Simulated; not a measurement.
# CdTe: two normal modes frozen in, part 2 of 2

How does the energy of CdTe (P6_3mc, No. 186; 8 atoms in the cell) change over two coordinates at once? A grid of runs gives the map.

DFT LDA, scalar-relativistic, plane waves, PAW. The steps go on from the part before.

## 11. Grid point (0.000 Å, −0.525 Å)

File input.yaml:

```yaml
crystal:
  lattice:
    - [4.5248924116, 0.0, 0.0]
    - [-2.2624462058, 3.9186717779, 0.0]
    - [0.0, 0.0, 14.8571423555]
  atoms:
    - { symbol: Cd, position: [0.3293216157, 0.6586432315, 0.0002111287] }
    - { symbol: Cd, position: [0.3373450509, 0.6746901019, 0.5002111287] }
    - { symbol: Cd, position: [0.5996796836, 0.1993593672, 0.2502111287] }
    - { symbol: Cd, position: [0.7336536497, 0.4673072995, 0.7502111287] }
    - { symbol: Te, position: [0.2697821591, 0.5395643181, 0.1872888713] }
    - { symbol: Te, position: [0.3968845076, 0.7937690152, 0.6872888713] }
    - { symbol: Te, position: [0.6690917406, 0.3381834812, 0.4372888713] }
    - { symbol: Te, position: [0.6642415928, 0.3284831855, 0.9372888713] }
basis:
  ecutwfc: 420
kpoints:
  mp_grid: { grid: [9, 9, 2] }
hamiltonian:
  xc: lda
  pseudopotentials: { kind: paw, paw: { folder: soft_1 } }
scf:
  occupations: { method: gaussian, width: 0.05 }
output:
  forces: true
  stress: true
  eigenvalues: true
```

Launch:

```
> dft run input.yaml --threads 4 --pin off --max-ram 8192MiB --backend cpu --events-out ev --progress --plain --runs-dir out
```

Output:

```text
[... 36 lines left out ...]
SCF 1 converged in 8 iterations: F = -59783.597399 eV  dr2 = 3.93e-8
SCF converged after 8 iterations
Free energy (F): -59783.597399 eV
Harris-Foulkes:  -59783.597399 eV  (|F-HF|=3.83e-9)
Internal energy: -59783.597399 eV  (E = F + TS)
E sigma→0 (E₀):  -59783.597399 eV
Fermi energy:    7.942524 eV
--- Per-component energies (eV) ---
  E_band       = -3144.845109
  E_kinetic    = 2460.313476
  E_local      = -22962.896105  (includes V_loc(G=0)·N_el)
  E_nonlocal   = 796.480763
  E_hartree    = 10796.661486
  E_xc         = -1110.306946
  E_vxc        = -1194.585402  (∫ρ·V_xc dr)
  E_paw        = -33933.182239  (= ΣΔE_a)
  E_vpaw       = -3837.486076  (= ΣTr[D̂ρ^β])
  E_aug_tail   = 0.001404  (compensation charges beyond the density's cutoff)
  E_ewald      = -15836.450085
  E_core_change = 5.780846  (= ΣΔE_core)
  E_smearing   = -0.000000  (= −TS)
  E_closure    = -0.000000  (closes the sum)
  Σ components = -59783.597399   (vs F -59783.597399, Δ=0.00e0)
--- Forces (eV/Å), atoms counted from 1 ---
  atom   1  Cd     0.00000000    -0.03809058     0.08864628
  atom   2  Cd     0.00000000    -0.02055427     0.09352170
  atom   3  Cd     0.00000000     0.17178437     0.13158790
  atom   4  Cd     0.00000000    -0.13320849     0.13387867
  atom   5  Te     0.00000000     0.12395589    -0.07699064
  atom   6  Te     0.00000000    -0.17444929    -0.07869663
  atom   7  Te     0.00000000     0.00542153    -0.15084677
  atom   8  Te     0.00000000     0.06515234    -0.14107888
  max |Σ_I F_I| component: 2.16e-5 eV/Å
--- Stress (GPa, compression-positive) ---
       -0.020708       0.000000       0.000000
        0.000000      -0.261481      -0.033943
        0.000000      -0.033943      -0.790655
  P = ⅓ Tr σ = -0.3576 GPa (-3.576 kbar)
--- Band table (eV; the first three rows and the last of 50) ---
  k-point 0: bands = ["-94.3869", "-94.3844", "-94.3754", "-94.3685", "-55.5311", "-55.5250", "-55.5232", "-55.5204", "-55.5194", "-55.5185", "-55.5133", "-55.5099", "-55.5079", "-55.5065", "-55.5063", "-55.4974", "-28.4510", "-28.4476", "-28.4419", "-28.4413", "-28.4392", "-28.4391", "-28.4333", "-28.4332", "-28.4257", "-28.4256", "-28.4238", "-28.4218", "-28.4196", "-28.4180", "-28.4176", "-28.4073", "-28.4046", "-28.3965", "-28.3926", "-28.3896", "-3.8468", "-3.6274", "-3.6000", "-3.3807", "-0.7866", "-0.7773", "-0.7581", "-0.7403", "-0.7364", "-0.7355", "-0.7326", "-0.7153", "-0.7120", "-0.5761", "-0.5693", "-0.5075", "-0.5023", "-0.4941", "-0.4885", "-0.4798", "-0.4774", "-0.4611", "-0.4521", "-0.1470", "2.9933", "4.7140", "4.7431", "6.8154", "6.8486", "7.0843", "7.1225", "7.1634", "7.1931", "7.5355", "7.6103", "7.6464", "8.2387", "9.1737", "9.5074", "9.5224", "11.9035", "12.0138", "12.1708", "12.4764", "12.5251", "12.5399", "12.5890"]
  k-point 1: bands = ["-94.3869", "-94.3844", "-94.3754", "-94.3685", "-55.5311", "-55.5250", "-55.5232", "-55.5204", "-55.5194", "-55.5185", "-55.5133", "-55.5099", "-55.5079", "-55.5065", "-55.5063", "-55.4974", "-28.4510", "-28.4476", "-28.4419", "-28.4413", "-28.4392", "-28.4392", "-28.4333", "-28.4332", "-28.4257", "-28.4256", "-28.4238", "-28.4218", "-28.4196", "-28.4180", "-28.4176", "-28.4073", "-28.4046", "-28.3965", "-28.3926", "-28.3896", "-3.7815", "-3.7771", "-3.4499", "-3.4460", "-0.7778", "-0.7774", "-0.7543", "-0.7460", "-0.7422", "-0.7404", "-0.7304", "-0.7181", "-0.6894", "-0.6769", "-0.5107", "-0.5063", "-0.5020", "-0.4946", "-0.4831", "-0.4793", "-0.4648", "-0.4599", "-0.3085", "-0.3036", "3.5061", "3.5111", "6.2156", "6.2239", "6.9049", "6.9307", "6.9540", "6.9756", "7.3650", "7.4187", "7.4562", "7.5274", "9.2194", "9.2226", "9.2841", "9.2957", "11.9369", "12.0091", "12.0290", "12.1608", "12.4039", "12.4185", "12.8282"]
  k-point 2: bands = ["-94.3869", "-94.3844", "-94.3754", "-94.3685", "-55.5311", "-55.5250", "-55.5232", "-55.5204", "-55.5194", "-55.5185", "-55.5133", "-55.5099", "-55.5079", "-55.5065", "-55.5063", "-55.4974", "-28.4511", "-28.4475", "-28.4418", "-28.4412", "-28.4392", "-28.4391", "-28.4333", "-28.4332", "-28.4256", "-28.4256", "-28.4238", "-28.4217", "-28.4196", "-28.4180", "-28.4175", "-28.4073", "-28.4045", "-28.3965", "-28.3927", "-28.3895", "-3.7999", "-3.5927", "-3.5652", "-3.3609", "-0.7688", "-0.7668", "-0.7355", "-0.7284", "-0.7239", "-0.7237", "-0.7184", "-0.7026", "-0.6974", "-0.5728", "-0.5638", "-0.5081", "-0.5049", "-0.4937", "-0.4898", "-0.4775", "-0.4643", "-0.4599", "-0.4443", "-0.1196", "3.0627", "4.6477", "4.6835", "6.1791", "6.4718", "6.6053", "6.6341", "6.7705", "7.0178", "7.0432", "7.5059", "7.5399", "9.0285", "9.7494", "10.0473", "10.0771", "11.5459", "11.8719", "12.1003", "12.2402", "12.4835", "12.8065", "12.8367"]
  k-point 49: bands = ["-94.3869", "-94.3844", "-94.3754", "-94.3685", "-55.5312", "-55.5250", "-55.5232", "-55.5204", "-55.5194", "-55.5186", "-55.5133", "-55.5100", "-55.5079", "-55.5065", "-55.5064", "-55.4974", "-28.4506", "-28.4474", "-28.4420", "-28.4413", "-28.4393", "-28.4391", "-28.4332", "-28.4330", "-28.4258", "-28.4251", "-28.4236", "-28.4217", "-28.4192", "-28.4181", "-28.4173", "-28.4071", "-28.4048", "-28.3962", "-28.3925", "-28.3896", "-3.4376", "-3.4208", "-3.2866", "-3.2684", "-0.7164", "-0.6950", "-0.6815", "-0.6735", "-0.6451", "-0.6383", "-0.6101", "-0.6091", "-0.5415", "-0.5341", "-0.5228", "-0.5189", "-0.5046", "-0.4956", "-0.4767", "-0.4688", "-0.2809", "-0.2610", "-0.0165", "0.0188", "3.2344", "3.3139", "3.8152", "3.8796", "5.1790", "5.2820", "5.3265", "5.3504", "5.9279", "5.9967", "6.5798", "6.8285", "10.1318", "10.5159", "11.0158", "11.2251", "11.6493", "12.0216", "12.2156", "12.3072", "12.6272", "12.8436", "13.2617"]
```

It took 23 s on 4 threads of Intel Xeon Platinum 8259CL at 2.50GHz (Skylake/Cascade Lake), shared host; peak memory 1.3 GiB.

On the map this point reads 0.147 eV.

## 12. Point (−0.175 Å, −0.350 Å)

File input.yaml:

```yaml
crystal:
  lattice:
    - [4.5248924116, 0.0, 0.0]
    - [-2.2624462058, 3.9186717779, 0.0]
    - [0.0, 0.0, 14.8571423555]
  atoms:
    - { symbol: Cd, position: [0.3283426887, 0.6613177099, 0.0002111287] }
    - { symbol: Cd, position: [0.338323978, 0.6720156235, 0.5002111287] }
    - { symbol: Cd, position: [0.5833337253, 0.2440173559, 0.2502111287] }
    - { symbol: Cd, position: [0.7499996081, 0.4226493107, 0.7502111287] }
    - { symbol: Te, position: [0.2542745962, 0.5819317676, 0.1872888713] }
    - { symbol: Te, position: [0.4123920704, 0.7514015657, 0.6872888713] }
    - { symbol: Te, position: [0.6696834997, 0.3365667652, 0.4372888713] }
    - { symbol: Te, position: [0.6636498336, 0.3300999014, 0.9372888713] }
basis:
  ecutwfc: 420
kpoints:
  mp_grid: { grid: [9, 9, 2] }
hamiltonian:
  xc: lda
  pseudopotentials: { kind: paw, paw: { folder: soft_1 } }
scf:
  occupations: { method: gaussian, width: 0.05 }
output:
  forces: true
  stress: true
  eigenvalues: true
  write_density: true
  write_potential: true
  elf: true
  volumetric_format: npy
```

Launch:

```
> dft run input.yaml --threads 4 --pin off --max-ram 8192MiB --backend cpu --events-out ev --progress --plain --runs-dir out
```

Output, cut to the lines that bear on the results:

```text
[...]
SCF converged after 8 iterations
Free energy (F): -59783.664732 eV
[...]
E sigma→0 (E₀):  -59783.664732 eV
Fermi energy:    7.936784 eV
[...]
--- Forces (eV/Å), atoms counted from 1 ---
  atom   1  Cd     0.01287288    -0.01159645     0.05385533
  atom   2  Cd     0.01431209    -0.00872337     0.05422361
  atom   3  Cd     0.03937973     0.10188357     0.08022740
[...]
  atom   5  Te     0.05880705     0.08923751    -0.04650226
  atom   6  Te    -0.03822357    -0.10481809    -0.04661787
  atom   7  Te    -0.02227526    -0.00193655    -0.08814018
  atom   8  Te    -0.00868709     0.02522253    -0.08741916
[...]
--- Stress (GPa, compression-positive) ---
       -0.042788      -0.052898       0.014723
       -0.052898      -0.121994      -0.011232
        0.014723      -0.011232      -0.481255
  P = ⅓ Tr σ = -0.2153 GPa (-2.153 kbar)
--- Band table (eV; the first three rows and the last of 82) ---
[...]
```

Wall time 54 s (4 threads of Intel Xeon Platinum 8259CL at 2.50GHz (Skylake/Cascade Lake), shared host); peak memory 1.6 GiB.

Density in a lattice plane of the grid's cell (edges 4.52 and 14.86 Å, at 0.330 of the third edge), which holds Te.

Ten even steps from ' ' (0.02 e/Å³) to '@' (15.04 e/Å³):
```
        ..%%++  
          ::..  
                
                
          ++%%  
            ..  
                
                
                
                
        ..%%++  
          ::..  
                
          ..    
        --@@::  
          ..    
                
                
                
                
```
Columns run along the first of these edges and rows up along the second, over one cell in 8 and 20 even steps from the bottom left corner. Atoms in the plane (fractional): Te at (0.67, 0.44), Te at (0.66, 0.94).

ELF in the same plane.

Ten even steps from ' ' (0.02) to '@' (0.74):
```
**::::%%==  ..##
**..::%%**::--##
::    --##%%##++
..    ..::----::
::----::--**%%==
::++++--::----::
..====::........
  ....          
........--====::
--::::++%%****%%
**::::%%==    **
**  ..##**::--##
..    --**##%%**
..::::::------::
##%%##::++@@++::
%%##%%++::==::==
%%##%%**::..::**
==**++..      ..
..::....--====::
--::::++%%**##%%
```
Columns run along the first of these edges and rows up along the second, over one cell in 8 and 20 even steps from the bottom left corner. Atoms in the plane (fractional): Te at (0.67, 0.44), Te at (0.66, 0.94).

Both are smooth fields of the valence electrons: close to the nuclei they are not physical.

Outside the cores ELF peaks at 0.68 beside Te, off the lines to its neighbours, 1.3 Å from Te; 0.66 on the Te–Cd line, 1.2 Å from Te.

Energy on the map's scale: 0.080 eV.

## 13. Point (−0.175 Å, −0.525 Å)

File input.yaml:

```yaml
crystal:
  lattice:
    - [4.5248924116, 0.0, 0.0]
    - [-2.2624462058, 3.9186717779, 0.0]
    - [0.0, 0.0, 14.8571423555]
  atoms:
    - { symbol: Cd, position: [0.3270054495, 0.6586432315, 0.0002111287] }
    - { symbol: Cd, position: [0.3396612172, 0.6746901019, 0.5002111287] }
    - { symbol: Cd, position: [0.5610047309, 0.1993593672, 0.2502111287] }
    - { symbol: Cd, position: [0.7723286024, 0.4673072995, 0.7502111287] }
    - { symbol: Te, position: [0.2330908715, 0.5395643181, 0.1872888713] }
    - { symbol: Te, position: [0.4335757952, 0.7937690152, 0.6872888713] }
    - { symbol: Te, position: [0.6704918577, 0.3381834812, 0.4372888713] }
    - { symbol: Te, position: [0.6628414757, 0.3284831855, 0.9372888713] }
basis:
  ecutwfc: 420
kpoints:
  mp_grid: { grid: [9, 9, 2] }
hamiltonian:
  xc: lda
  pseudopotentials: { kind: paw, paw: { folder: soft_1 } }
scf:
  occupations: { method: gaussian, width: 0.05 }
output:
  forces: true
  stress: true
  eigenvalues: true
```

Launch:

```
> dft run input.yaml --threads 4 --pin off --max-ram 8192MiB --backend cpu --events-out ev --progress --plain --runs-dir out
```

Output, cut to the lines that bear on the results:

```text
[...]
SCF converged after 8 iterations
Free energy (F): -59783.580149 eV
[...]
E sigma→0 (E₀):  -59783.580149 eV
Fermi energy:    7.945589 eV
[...]
--- Forces (eV/Å), atoms counted from 1 ---
  atom   1  Cd     0.01643568    -0.03631064     0.09798252
  atom   2  Cd     0.02332910    -0.01572593     0.10120550
  atom   3  Cd     0.03850997     0.17163935     0.14365504
[...]
  atom   5  Te     0.06610393     0.12754464    -0.08439078
  atom   6  Te    -0.03391174    -0.17239732    -0.08555702
  atom   7  Te    -0.03380364    -0.00075323    -0.16229471
  atom   8  Te    -0.01236829     0.06324509    -0.15577920
[...]
--- Stress (GPa, compression-positive) ---
       -0.048650      -0.081659       0.020001
       -0.081659      -0.264117      -0.029135
        0.020001      -0.029135      -0.860182
  P = ⅓ Tr σ = -0.3910 GPa (-3.910 kbar)
--- Band table (eV; the first three rows and the last of 82) ---
[...]
```

Run time: 37 s. Hardware: 4 threads of Intel Xeon Platinum 8259CL at 2.50GHz (Skylake/Cascade Lake), shared host; peak memory 1.6 GiB.

That is 0.164 eV from the zero.

## 14. The map

25 points were computed, 56 more follow by symmetry. Energies in eV, from the relaxed high-symmetry cell:

| amplitude of mode 6 (24 cm⁻¹), largest displacement (Å) ↓, amplitude of mode 4 (24 cm⁻¹), largest displacement (Å) → | −0.700 | −0.525 | −0.350 | −0.175 | 0.000 | 0.175 | 0.350 | 0.525 | 0.700 |
| --- | --- | --- | --- | --- | --- | --- | --- | --- | --- |
| 0.700 | 0.568 | 0.437 | 0.344 | 0.289 | 0.271 | 0.289 | 0.344 | 0.437 | 0.568 |
| 0.525 | 0.437 | 0.307 | 0.217 | 0.164 | 0.147 | 0.164 | 0.217 | 0.307 | 0.437 |
| 0.350 | 0.344 | 0.217 | 0.130 | 0.080 | 0.063 | 0.080 | 0.130 | 0.217 | 0.344 |
| 0.175 | 0.289 | 0.164 | 0.080 | 0.031 | 0.015 | 0.031 | 0.080 | 0.164 | 0.289 |
| 0.000 | 0.271 | 0.147 | 0.063 | 0.015 | 0.000 | 0.015 | 0.063 | 0.147 | 0.271 |
| −0.175 | 0.289 | 0.164 | 0.080 | 0.031 | 0.015 | 0.031 | 0.080 | 0.164 | 0.289 |
| −0.350 | 0.344 | 0.217 | 0.130 | 0.080 | 0.063 | 0.080 | 0.130 | 0.217 | 0.344 |
| −0.525 | 0.437 | 0.307 | 0.217 | 0.164 | 0.147 | 0.164 | 0.217 | 0.307 | 0.437 |
| −0.700 | 0.568 | 0.437 | 0.344 | 0.289 | 0.271 | 0.289 | 0.344 | 0.437 | 0.568 |

On the same grid, pressure (GPa):

```
amplitude of mode 6 (24 cm⁻¹), largest displacement (Å) ↓, amplitude of mode 4 (24 cm⁻¹), largest displacement (Å) →  −0.700  −0.525  −0.350  −0.175  0.000  0.175  0.350  0.525  0.700
                                                                                                               0.700   −0.94   −0.80   −0.68   −0.60  −0.57  −0.60  −0.68  −0.80  −0.94
                                                                                                               0.525   −0.80   −0.63   −0.49   −0.39  −0.36  −0.39  −0.49  −0.63  −0.80
                                                                                                               0.350   −0.68   −0.49   −0.32   −0.21  −0.18  −0.21  −0.32  −0.49  −0.68
                                                                                                               0.175   −0.60   −0.39   −0.21   −0.10  −0.06  −0.10  −0.21  −0.39  −0.60
                                                                                                               0.000   −0.57   −0.36   −0.18   −0.06  −0.02  −0.06  −0.18  −0.36  −0.57
                                                                                                              −0.175   −0.60   −0.39   −0.21   −0.10  −0.06  −0.10  −0.21  −0.39  −0.60
                                                                                                              −0.350   −0.68   −0.49   −0.32   −0.21  −0.18  −0.21  −0.32  −0.49  −0.68
                                                                                                              −0.525   −0.80   −0.63   −0.49   −0.39  −0.36  −0.39  −0.49  −0.63  −0.80
                                                                                                              −0.700   −0.94   −0.80   −0.68   −0.60  −0.57  −0.60  −0.68  −0.80  −0.94
```

On the same grid, band gap on the k-mesh (eV):

```tsv
amplitude of mode 6 (24 cm⁻¹), largest displacement (Å) ↓, amplitude of mode 4 (24 cm⁻¹), largest displacement (Å) →	−0.700	−0.525	−0.350	−0.175	0.000	0.175	0.350	0.525	0.700
0.700	0.458	0.476	0.495	0.515	0.524	0.515	0.495	0.476	0.458
0.525	0.479	0.508	0.547	0.579	0.592	0.579	0.547	0.508	0.479
0.350	0.499	0.549	0.603	0.635	0.641	0.635	0.603	0.549	0.499
0.175	0.515	0.580	0.638	0.646	0.649	0.646	0.638	0.580	0.515
0.000	0.521	0.590	0.640	0.649	0.652	0.649	0.640	0.590	0.521
−0.175	0.515	0.580	0.638	0.646	0.649	0.646	0.638	0.580	0.515
−0.350	0.499	0.549	0.603	0.635	0.641	0.635	0.603	0.549	0.499
−0.525	0.479	0.508	0.547	0.579	0.592	0.579	0.547	0.508	0.479
−0.700	0.458	0.476	0.495	0.515	0.524	0.515	0.495	0.476	0.458
```

## 15. Summary of results

What follows sums up all 2 parts.

| quantity | value |
| --- | --- |
| lowest point | (0.000 Å, 0.000 Å), 0.000 eV |
| highest computed point | (−0.700 Å, −0.700 Å), 0.568 eV above the lowest |
| modes | 24 from 0 to 161 cm⁻¹ |
| pressure (GPa) | −0.94 at (−0.700 Å, −0.700 Å) to −0.02 at (0.000 Å, 0.000 Å); −0.02 at the lowest point |
| band gap on the k-mesh (eV) | 0.458 at (−0.700 Å, −0.700 Å) to 0.652 at (0.000 Å, 0.000 Å); 0.652 at the lowest point |
| time for all points | 16 min on 4 threads, shared host |

What this shows: The cell is stable against its own zone-centre modes, which says nothing of other wave vectors. The lowest computed point is at (0.000 Å, 0.000 Å), which is the relaxed high-symmetry cell itself. No other kind of well shows on this grid. The highest computed point, (−0.700 Å, −0.700 Å), lies 0.568 eV above the lowest. Round the minimum the two coordinates are nearly uncoupled. Spin-orbit coupling is left out, which matters for the bands of Te.

The gaps are Kohn-Sham values of a semilocal functional, not quasiparticle or optical gaps. Such gaps usually fall short of the measured ones; spin-orbit coupling, left out here, narrows gaps with Te, so the two errors partly cancel.
